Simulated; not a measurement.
# P5N3: a trial structure relaxed, part 2 of 2

Aim: relax a trial structure of P5N3 and see where it ends.

DFT PBE, scalar-relativistic, plane waves, PAW. Earlier steps stand in the parts before.

## 5. Final relaxation

The end of the coarse run is made exact in the group found at a tolerance of 0.06 Å and reduced to its primitive cell. The moments had died out, so spin is switched off.

input.yaml

```yaml
crystal:
  lattice:
    - [-2.7810040201, 2.7810040201, 2.7810040201]
    - [2.7810040201, -2.7810040201, 2.7810040201]
    - [2.7810040201, 2.7810040201, -2.7810040201]
  atoms:
    - { symbol: P, position: [0.0, 0.0, 0.0] }
    - { symbol: P, position: [0.0, 0.0, 0.5] }
    - { symbol: P, position: [0.0, 0.5, 0.0] }
    - { symbol: P, position: [0.5, 0.0, 0.0] }
    - { symbol: P, position: [0.5, 0.5, 0.5] }
    - { symbol: "N", position: [0.0, 0.5, 0.5] }
    - { symbol: "N", position: [0.5, 0.5, 0.0] }
    - { symbol: "N", position: [0.5, 0.0, 0.5] }
basis:
  ecutwfc: 420
kpoints:
  mp_grid: { grid: [10, 10, 10] }
hamiltonian:
  xc: pbe
scf:
  occupations: { method: gaussian, width: 0.1 }
output:
  forces: true
  stress: true
  eigenvalues: true
  write_density: true
  write_potential: true
  elf: true
  volumetric_format: npy
relax:
  adjacent_minimum: "off"
  f_tol: 0.01
  max_steps: 80
  cell: { stress_tol: 0.05 }
```

On the command line:

```bash
$ dft run input.yaml --threads 1 --pin off --max-ram 2048MiB --backend cpu --events-out ev --progress --plain --runs-dir out
```

What it wrote:

```text
Warning: RAYON_NUM_THREADS=1 ignored (pool sized by the plan → 1); use --threads N
Engine: dft, x86_64-unknown-linux-gnu
Pseudopotentials: kind: paw
Pseudopotential: P, paw, valence charge 5, recommended cutoff 420 eV (normal), P.paw
Pseudopotential: N, paw, valence charge 5, recommended cutoff 420 eV (normal), N.paw
Functional definition: PBE
  parameter kappa = 0.804
  parameter beta = 0.06672455060314922
  exchange = pbe_x(kappa = kappa, mu = beta*pi^2/3)
  correlation = pbe_c(beta = beta)
Crystal: 8 atoms, lattice volume = 86.033 Å³
Basis set: ecut = 420 eV, 1721 PW (Γ), exchange–correlation on 72×72×72 points (8 copies of the dense FFT grid, shifted against one another)
Bands: 28, of which v1, the nominal top of the filled ones, is band 20 counted from 1 (19 counted from 0)
Symmetry: 48 space group operations
Space group: Im-3m (ITA 229), of the structure as read, at distance tolerance 4.4e-5 Å
k-points: 47 of 1000
Non-local potential: P, projectors of the file, l = 0: 2, l = 1: 2, l = 2: 2
Non-local potential: N, projectors of the file, l = 0: 2, l = 1: 2, l = 2: 1
PAW form: soft (Blöchl's): semilocal exchange-correlation on the pseudo side does not see the compensation charge
PAW one-centre angular grid: P, 110 points (default); XC on 64 Gauss nodes
PAW one-centre angular grid: N, 110 points (default); XC on 64 Gauss nodes
Initial density: superposition of atomic densities (neutral atoms: chi_scale 0, normalization atom), corrected by the library's trained network
Initial wavefunctions: pseudopotential atomic-orbital guess
Functional: x = pbe(κ = 0.804, μ = 0.2195149727645171), c = pbe(β = 0.06672455060314922)
SCF iter   1: F=—  HF=-4917.241776 eV  |F-HF|=—  |Δ(HF+E_count)|=         —  Δρ=6.39e-3  dr2=3.59e-2  ethr=1.77e-3  ⟨swp⟩=6.5  Hψ=6678  notcnv=0
preconditioner: auto → Kerker (q_TF=auto, 2.401 Å⁻¹)  [metal: Δε(μ)=0.009 eV  Ē_g=9.385 eV  σ=0.100 eV  W_gap=0.05  n_scr=18 (ndim 8)  ℏωp=25.3 eV  f_vac=0.000  D(μ)=2.96/eV (n_scr^D=18)]
SCF iter   2: F=—  HF=-4917.234934 eV  |F-HF|=—  |Δ(HF+E_count)|=   6.84e-3  Δρ=3.11e-3  dr2=9.71e-3  ethr=8.98e-5  ⟨swp⟩=1.1  Hψ=1715  notcnv=0
SCF iter   3: F=—  HF=-4917.232832 eV  |F-HF|=—  |Δ(HF+E_count)|=   2.10e-3  Δρ=2.77e-4  dr2=6.23e-5  ethr=2.43e-5  ⟨swp⟩=2.4  Hψ=1962  notcnv=0
SCF iter   4: F=—  HF=-4917.232821 eV  |F-HF|=—  |Δ(HF+E_count)|=   1.09e-5  Δρ=7.17e-5  dr2=4.21e-6  ethr=1.56e-7  ⟨swp⟩=2.3  Hψ=2194  notcnv=0
SCF iter   5: F=—  HF=-4917.232821 eV  |F-HF|=—  |Δ(HF+E_count)|=   3.88e-7  Δρ=1.62e-5  dr2=1.65e-7  ethr=1.05e-8  ⟨swp⟩=2.6  Hψ=2107  notcnv=0
SCF iter   6: F=-4917.232821 eV  HF=-4917.232821 eV  |F-HF|=3.19e-9  |Δ(HF+E_count)|=   1.67e-8  Δρ=2.49e-6  dr2=6.60e-9  ethr=2.50e-10  ⟨swp⟩=11.1  Hψ=9149  notcnv=0
SCF 1 converged in 6 iterations: F = -4917.232821 eV  dr2 = 6.60e-9
relax step   1: F+E_penalty+E_count = -4917.23282052 eV  Δ(F+E_penalty+E_count) = +0.000e0 eV  max|allowed force component| = 6.157e-30 eV/Å  Δτ_max = 0.0000 Å  P = +0.223 GPa  Ω = 86.033 Å³  (6 SCF iters, dr2 threshold 1.00e-7 eV, accepted)
Crystal: 8 atoms, lattice volume = 86.118 Å³
Initial density: handed on by an earlier stage of this run
Initial wavefunctions: those handed on with the density
iter 1 solved again at ethr=3.05e-8 eV; its pass at ethr=3.10e-3 eV (dr2=1.22e-5 eV) is discarded
SCF iter   1: F=—  HF=-4917.232731 eV  |F-HF|=—  |Δ(HF+E_count)|=         —  Δρ=1.08e-4  dr2=1.25e-5  ethr=3.05e-8  ⟨swp⟩=2.3  Hψ=6585  notcnv=0
preconditioner: auto → Kerker (q_TF=auto, 2.401 Å⁻¹)  [metal: Δε(μ)=0.031 eV  Ē_g=9.367 eV  σ=0.100 eV  W_gap=0.17  n_scr=18 (ndim 8)  ℏωp=25.3 eV  f_vac=0.000  D(μ)=3.02/eV (n_scr^D=18)]
SCF iter   2: F=—  HF=-4917.232735 eV  |F-HF|=—  |Δ(HF+E_count)|=   3.94e-6  Δρ=5.65e-5  dr2=3.77e-6  ethr=3.05e-8  ⟨swp⟩=1.0  Hψ=1316  notcnv=0
iter 3 did not close the SCF: its close was put off for the readings that it lacked (scf_convergence_deferred on its scf_iter line)
SCF iter   3: F=-4917.232734 eV  HF=-4917.232734 eV  |F-HF|=3.16e-8  |Δ(HF+E_count)|=   9.16e-7  Δρ=7.21e-6  dr2=5.60e-8  ethr=9.42e-9  ⟨swp⟩=2.1  Hψ=1970  notcnv=0
iter 4 did not close the SCF: its close was put off for the readings that it lacked (scf_convergence_deferred on its scf_iter line)
SCF iter   4: F=-4917.232734 eV  HF=-4917.232734 eV  |F-HF|=8.15e-10  |Δ(HF+E_count)|=   2.84e-9  Δρ=1.50e-6  dr2=1.88e-9  ethr=1.40e-10  ⟨swp⟩=2.4  Hψ=2174  notcnv=0
iter 5 did not close the SCF: its close was put off for the readings that it lacked (scf_convergence_deferred on its scf_iter line)
SCF iter   5: F=-4917.232734 eV  HF=-4917.232734 eV  |F-HF|=1.37e-10  |Δ(HF+E_count)|=  2.89e-10  Δρ=4.78e-7  dr2=1.98e-10  ethr=4.71e-12  ⟨swp⟩=2.0  Hψ=2208  notcnv=0
SCF iter   6: F=-4917.232734 eV  HF=-4917.232734 eV  |F-HF|=1.82e-12  |Δ(HF+E_count)|=  2.46e-11  Δρ=5.31e-8  dr2=2.13e-12  ethr=1.00e-12  ⟨swp⟩=4.1  Hψ=5651  notcnv=0
SCF 2 converged in 6 iterations: F = -4917.232734 eV  dr2 = 2.13e-12
relax step   2: F+E_penalty+E_count = -4917.23273425 eV  Δ(F+E_penalty+E_count) = +8.627e-5 eV  max|allowed force component| = 6.448e-30 eV/Å  Δτ_max = 0.0000 Å  P = +0.088 GPa  Ω = 86.118 Å³  energy of the carried Pulay correction = -1.686e-4 eV  (6 SCF iters, dr2 threshold 1.25e-7 eV, accepted)
Crystal: 8 atoms, lattice volume = 86.173 Å³
iter 1 solved again at ethr=1.25e-8 eV; its pass at ethr=3.10e-3 eV (dr2=5.01e-6 eV) is discarded
SCF iter   1: F=—  HF=-4917.232636 eV  |F-HF|=—  |Δ(HF+E_count)|=         —  Δρ=6.91e-5  dr2=5.16e-6  ethr=1.25e-8  ⟨swp⟩=2.3  Hψ=6580  notcnv=0
preconditioner: auto → Kerker (q_TF=auto, 2.401 Å⁻¹)  [metal: Δε(μ)=0.033 eV  Ē_g=9.363 eV  σ=0.100 eV  W_gap=0.18  n_scr=18 (ndim 8)  ℏωp=25.3 eV  f_vac=0.000  D(μ)=3.02/eV (n_scr^D=18)]
SCF iter   2: F=—  HF=-4917.232641 eV  |F-HF|=—  |Δ(HF+E_count)|=   5.20e-6  Δρ=3.62e-5  dr2=1.57e-6  ethr=1.25e-8  ⟨swp⟩=1.0  Hψ=1316  notcnv=0
SCF iter   3: F=—  HF=-4917.232640 eV  |F-HF|=—  |Δ(HF+E_count)|=   3.84e-7  Δρ=4.74e-6  dr2=2.45e-8  ethr=3.92e-9  ⟨swp⟩=2.2  Hψ=1993  notcnv=0
iter 4 did not close the SCF: its close was put off for the readings that it lacked (scf_convergence_deferred on its scf_iter line)
SCF iter   4: F=-4917.232640 eV  HF=-4917.232640 eV  |F-HF|=3.87e-10  |Δ(HF+E_count)|=   1.35e-9  Δρ=1.01e-6  dr2=8.62e-10  ethr=6.14e-11  ⟨swp⟩=2.4  Hψ=2182  notcnv=0
iter 5 did not close the SCF: its close was put off for the readings that it lacked (scf_convergence_deferred on its scf_iter line)
SCF iter   5: F=-4917.232640 eV  HF=-4917.232640 eV  |F-HF|=6.28e-11  |Δ(HF+E_count)|=  1.16e-10  Δρ=3.25e-7  dr2=9.17e-11  ethr=2.16e-12  ⟨swp⟩=2.0  Hψ=2194  notcnv=0
SCF iter   6: F=-4917.232640 eV  HF=-4917.232640 eV  |F-HF|=0.00e0  |Δ(HF+E_count)|=  1.09e-11  Δρ=3.76e-8  dr2=1.10e-12  ethr=1.00e-12  ⟨swp⟩=4.0  Hψ=5600  notcnv=0
SCF 3 converged in 6 iterations: F = -4917.232640 eV  dr2 = 1.10e-12
relax step   3: F+E_penalty+E_count = -4917.23264041 eV  Δ(F+E_penalty+E_count) = +9.384e-5 eV  max|allowed force component| = 5.947e-30 eV/Å  Δτ_max = 0.0000 Å  P = +0.000 GPa  Ω = 86.173 Å³  energy of the carried Pulay correction = -2.774e-4 eV  (6 SCF iters, accepted)
Initial wavefunctions: pseudopotential atomic-orbital guess (no wavefunctions were taken with the density)
iter 1 solved again at ethr=2.24e-7 eV; its pass at ethr=3.10e-3 eV (dr2=8.97e-5 eV) is discarded
SCF iter   1: F=—  HF=-4917.232871 eV  |F-HF|=—  |Δ(HF+E_count)|=         —  Δρ=6.04e-6  dr2=6.00e-9  ethr=2.24e-7  ⟨swp⟩=3.1  Hψ=10152  notcnv=0
eigensolver tolerance schedule: the retry pair's looser diagonalisation over-reported the residual by 14933.59 of it (diagonalisation noise at an unbounded share of the residual, at the tolerance the schedule requests for it); recorded, not acted on — ethr = c·dr2/N_el stays at c = 1.0e-1
preconditioner: auto → Kerker (q_TF=auto, 2.401 Å⁻¹)  [metal: Δε(μ)=0.032 eV  Ē_g=9.363 eV  σ=0.100 eV  W_gap=0.18  n_scr=18 (ndim 8)  ℏωp=25.3 eV  f_vac=0.000  D(μ)=3.02/eV (n_scr^D=18)]
SCF iter   2: F=—  HF=-4917.232877 eV  |F-HF|=—  |Δ(HF+E_count)|=   6.22e-6  Δρ=3.03e-6  dr2=1.24e-9  ethr=1.50e-11  ⟨swp⟩=2.9  Hψ=2699  notcnv=0
iter 3 did not close the SCF: its close was put off for the readings that it lacked (scf_convergence_deferred on its scf_iter line)
SCF iter   3: F=-4917.232877 eV  HF=-4917.232877 eV  |F-HF|=1.46e-11  |Δ(HF+E_count)|=   3.38e-9  Δρ=3.48e-7  dr2=3.83e-11  ethr=3.10e-12  ⟨swp⟩=2.0  Hψ=2255  notcnv=0
iter 4 did not close the SCF: its close was put off for the readings that it lacked (scf_convergence_deferred on its scf_iter line)
SCF iter   4: F=-4917.232877 eV  HF=-4917.232877 eV  |F-HF|=9.09e-13  |Δ(HF+E_count)|=  3.09e-11  Δρ=6.74e-8  dr2=8.88e-13  ethr=1.00e-12  ⟨swp⟩=1.0  Hψ=1316  notcnv=0
iter 5 did not close the SCF: its close was put off for the readings that it lacked (scf_convergence_deferred on its scf_iter line)
SCF iter   5: F=-4917.232877 eV  HF=-4917.232877 eV  |F-HF|=9.09e-13  |Δ(HF+E_count)|=  9.09e-13  Δρ=1.34e-8  dr2=9.56e-14  ethr=1.00e-12  ⟨swp⟩=1.0  Hψ=1316  notcnv=0
iter 6 did not close the SCF: its close was put off for the readings that it lacked (scf_convergence_deferred on its scf_iter line)
SCF iter   6: F=-4917.232877 eV  HF=-4917.232877 eV  |F-HF|=9.09e-13  |Δ(HF+E_count)|=    0.00e0  Δρ=3.73e-9  dr2=7.93e-15  ethr=1.00e-12  ⟨swp⟩=1.0  Hψ=1316  notcnv=0
SCF iter   7: F=-4917.232877 eV  HF=-4917.232877 eV  |F-HF|=9.09e-13  |Δ(HF+E_count)|=  9.09e-13  Δρ=1.27e-9  dr2=1.06e-15  ethr=1.00e-12  ⟨swp⟩=2.0  Hψ=3767  notcnv=0
SCF 4 converged in 7 iterations: F = -4917.232877 eV  dr2 = 1.06e-15
relax step   4: F+E_penalty+E_count = -4917.23287718 eV  Δ(F+E_penalty+E_count) = -2.368e-4 eV  max|allowed force component| = 6.375e-30 eV/Å  Δτ_max = 0.0000 Å  P = +0.005 GPa  Ω = 86.173 Å³  stress off target by 5.35e-3 GPa  SCF on the basis re-selected at this cell (its energy is not comparable with the rows above)  (7 SCF iters)
basis re-selected at this cell: Δ(F+E_penalty+E_count) = -2.368e-4 eV, ΔP = +0.005 GPa vs the last step (what re-selecting the basis moved, of the pressure what is left beyond the Pulay correction that the steps carried, after the strain that the cell walked since its last selection, with what the two solves' SCF thresholds leave and, on support functions, any second-order correction that the steps lacked; it is no measure of the basis error at this ecutwfc). This SCF's stress stands 5.35e-3 GPa from its target on what of the cell is left free (relax.cell.stress_tol is 5.00e-2 GPa) and its largest allowed force component is 6.38e-30 eV/Å (relax.f_tol is 1.00e-2 eV/Å): within both
SCF converged after 7 iterations
Free energy (F): -4917.232877 eV
Harris-Foulkes:  -4917.232877 eV  (|F-HF|=9.09e-13)
Internal energy: -4917.217799 eV  (E = F + TS)
E sigma→0 (E₀):  -4917.225338 eV
Entropy (-TS):   -0.015078 eV (-1.885 meV/atom)
Fermi energy:    11.902087 eV
--- Per-component energies (eV) ---
  E_band       = 193.611611
  E_kinetic    = 724.884723
  E_local      = -496.675768  (includes V_loc(G=0)·N_el)
  E_nonlocal   = 306.638398
  E_hartree    = 138.937372
  E_xc         = -484.604100
  E_vxc        = -529.867117  (∫ρ·V_xc dr)
  E_paw        = -3223.073271  (= ΣΔE_a)
  E_vpaw       = -89.243631  (= ΣTr[D̂ρ^β])
  E_aug_tail   = 0.000261  (compensation charges beyond the density's cutoff)
  E_ewald      = -1883.325414
  E_smearing   = -0.015078  (= −TS)
  E_closure    = 0.000000  (closes the sum)
  Σ components = -4917.232877   (vs F -4917.232877, Δ=0.00e0)
--- Forces (eV/Å), atoms counted from 1 ---
  atom   1  P     -0.00000000     0.00000000    -0.00000000
  atom   2  P      0.00000000    -0.00000000    -0.00000000
  atom   3  P      0.00000000    -0.00000000     0.00000000
  atom   4  P      0.00000000     0.00000000    -0.00000000
  atom   5  P      0.00000000    -0.00000000     0.00000000
  atom   6  N      0.00000000    -0.00000000     0.00000000
  atom   7  N      0.00000000    -0.00000000     0.00000000
  atom   8  N      0.00000000    -0.00000000     0.00000000
  max |Σ_I F_I| component: 2.06e-29 eV/Å
--- Stress (GPa, compression-positive) ---
        0.005354      -0.000000      -0.000000
        0.000000       0.005354       0.000000
       -0.000000       0.000000       0.005354
  P = ⅓ Tr σ = 0.0054 GPa (0.054 kbar)
--- Band table (eV; the first three rows and the last of 47) ---
  k-point 0: bands = ["-6.5081", "-1.4858", "-1.4858", "0.3388", "2.3803", "2.3803", "2.3803", "3.0755", "3.0755", "3.0755", "4.1206", "4.1206", "4.1206", "7.0335", "9.2144", "9.2144", "9.2144", "12.3469", "12.3469", "12.3469", "15.8671", "15.8671", "15.9367", "15.9367", "15.9367", "16.0786", "16.9081", "16.9081"]
  k-point 1: bands = ["-6.4243", "-1.6040", "-1.5398", "0.1086", "1.8072", "1.8754", "2.1102", "3.2108", "3.6362", "3.7473", "4.2472", "4.5500", "4.7503", "6.6828", "8.9183", "9.2791", "9.6334", "12.0810", "12.1984", "12.2883", "15.5746", "15.6277", "15.6494", "15.8009", "16.0802", "16.1021", "16.6055", "16.7091"]
  k-point 2: bands = ["-6.1740", "-2.0224", "-1.6713", "-0.4189", "1.2931", "1.5056", "1.6554", "3.5702", "4.1242", "4.6310", "4.8278", "5.4773", "5.7992", "6.5786", "8.1924", "9.4692", "10.4561", "11.3784", "11.7174", "12.0961", "14.3099", "14.5802", "14.9871", "15.5434", "15.8006", "16.2792", "16.2802", "16.3728"]
  k-point 46: bands = ["-3.2670", "-3.2670", "-2.8759", "-1.4601", "-1.4601", "-1.4601", "0.8803", "5.6118", "7.4563", "7.4563", "7.4563", "8.0621", "8.0621", "8.0621", "10.7311", "10.7311", "11.0764", "11.0764", "11.0764", "11.5771", "11.5771", "11.5771", "14.0192", "14.0192", "14.0192", "14.2647", "14.2647", "14.2647"]
--- Relaxed structure (3 steps of the walk, 3 accepted, 1 SCFs on fresh bases) ---
  F+E_penalty+E_count = -4917.23287718 eV   max|allowed force component| = 6.375e-30 eV/Å   (the final SCF, on the basis selected at the relaxed cell)
  cell:  # Å, volume = 86.1726 Å³
    - [-2.7825075312870067, 2.7825075312870067, 2.7825075312870067]
    - [2.7825075312870067, -2.7825075312870067, 2.7825075312870067]
    - [2.7825075312870067, 2.7825075312870067, -2.7825075312870067]
  atoms:
    - { symbol: P, position: [1.6794764960807325e-36, -3.9450790176547405e-36, -2.626295460330447e-36] }
    - { symbol: P, position: [0.0, 0.0, 0.5] }
    - { symbol: P, position: [0.0, 0.5, 0.0] }
    - { symbol: P, position: [0.5, 0.0, 0.0] }
    - { symbol: P, position: [0.5, 0.5, 0.5] }
    - { symbol: N, position: [-2.538668156950085e-36, 0.5, 0.5] }
    - { symbol: N, position: [0.5, 0.5, -1.2879010971835652e-35] }
    - { symbol: N, position: [0.5, 2.600891434362437e-35, 0.5] }
```

It took 27 s on 1 thread of AMD EPYC 7R43 (Zen 3), shared host; peak memory 0.47 GiB.

The steps of the relaxation:

```
step  energy from step 1 (eV/cell)  largest force component (eV/Å)  pressure (GPa)  volume (Å³)
   1                        0.0000                          0.0000            0.22        86.03
   2                        0.0001                          0.0000            0.09        86.12
   3                        0.0002                          0.0000            0.00        86.17
   4                       -0.0001                          0.0000            0.01        86.17
```

Step 1 is the start. Step 4 repeats the geometry before it on a plane-wave basis chosen anew for that cell, so its energy need not be comparable with the rows above.

Lengths and angles in the start's conventional setting:

|  | before | after | change |
| --- | --- | --- | --- |
| a (Å) | 5.562 | 5.565 | +0.1 % |
| b (Å) | 5.562 | 5.565 | +0.1 % |
| c (Å) | 5.562 | 5.565 | +0.1 % |
| volume (Å³/atom) | 10.75 | 10.77 | +0.2 % |
| shortest distance (Å) | 2.408 | 2.410 | +0.1 % |
| space group (0.01 Å) | Im-3m | Im-3m | same |

The run keeps the 48 symmetry operations of the start, so it could not have lowered the symmetry.

The maps below are laid out on this run's own conventional cell (a, b, c = 5.565, 5.565, 5.565 Å).

Density in a lattice plane of the grid's cell (edges 5.57 and 5.57 Å, at 0.000 of the third edge), which holds P and N.

Ten even steps from '0' (0.03 e/Å³) to '9' (3.58 e/Å³):
```
001110001258985210001110
111110000124442100001111
111100000011111000000111
000000000000000000000000
000000000000000000000000
000000000000000000000000
111000000011111000000011
442100000124442100000124
985210001257985210001258
996210001269996210001269
985210001258975210001258
442100000124442100000124
111000000011111000000011
000000000000000000000000
000000000000000000000000
000000000000000000000000
111100000011111000000111
111110000124442100001111
001110001258985210001110
001110001369996310001110
```
Columns run along the first of these edges and rows up along the second, over one cell in 24 and 20 even steps from the bottom left corner. Atoms in the plane (fractional): P at (0.00, 0.00), N at (0.50, 0.00), N at (0.00, 0.50), N at (0.50, 0.50).

ELF in the same plane.

Ten even steps from '0' (0.00) to '9' (0.80):
```
015863115997579951136851
568863113799999731136886
777653222467876422235677
444433222222222222233444
111222222110001122222211
222222222222222222222222
876421122467876422112467
999741114799999741114799
579951015997579951015997
048962026984048962026984
579951015997579951015997
999741114799999741114799
876421122467876422112467
222222222222222222222222
111222222110001122222211
444433222222222222233444
777653222467876422235677
568863113799999731136886
015863115997579951136851
002763115994049951136720
```
Columns run along the first of these edges and rows up along the second, over one cell in 24 and 20 even steps from the bottom left corner. Atoms in the plane (fractional): P at (0.00, 0.00), N at (0.50, 0.00), N at (0.00, 0.50), N at (0.50, 0.50).

Both are smooth fields of the valence electrons: close to the nuclei they are not physical.

Maxima of ELF outside the ion cores: 0.87 in the shell around P, 0.7 Å from P; 0.86 on the P–P line, 0.8 Å from P; 0.82 in the shell around N, 0.6 Å from N.

## 6. Summary of results

What follows sums up all 2 parts. Changes of volume or cell count from the first structure of part 1.

| quantity | value |
| --- | --- |
| symmetry at the end (tolerance 0.05 Å) | space group Im-3m (No. 229) |
| conventional cell | a = 5.565 Å, b = 5.565 Å, c = 5.565 Å, α = 90.00°, β = 90.00°, γ = 90.00° |
| volume | 10.77 Å³/atom |
| energy over the elements (uncorrected; H, N, O, F and Cl as molecules), black P | +1.65 eV/atom |
| gap on the mesh | none (metal) |

In words: The space group Im-3m (No. 229) is kept, and the volume per atom shrinks by 32.0 % from the first guess. With a positive formation energy it can't be a ground state. No finished test with a distortion of lower symmetry is shown, so the end may be a saddle point. Some metallic runs here have no spin polarisation while others do, so their energies compare only roughly. Other magnetic orders were not searched.
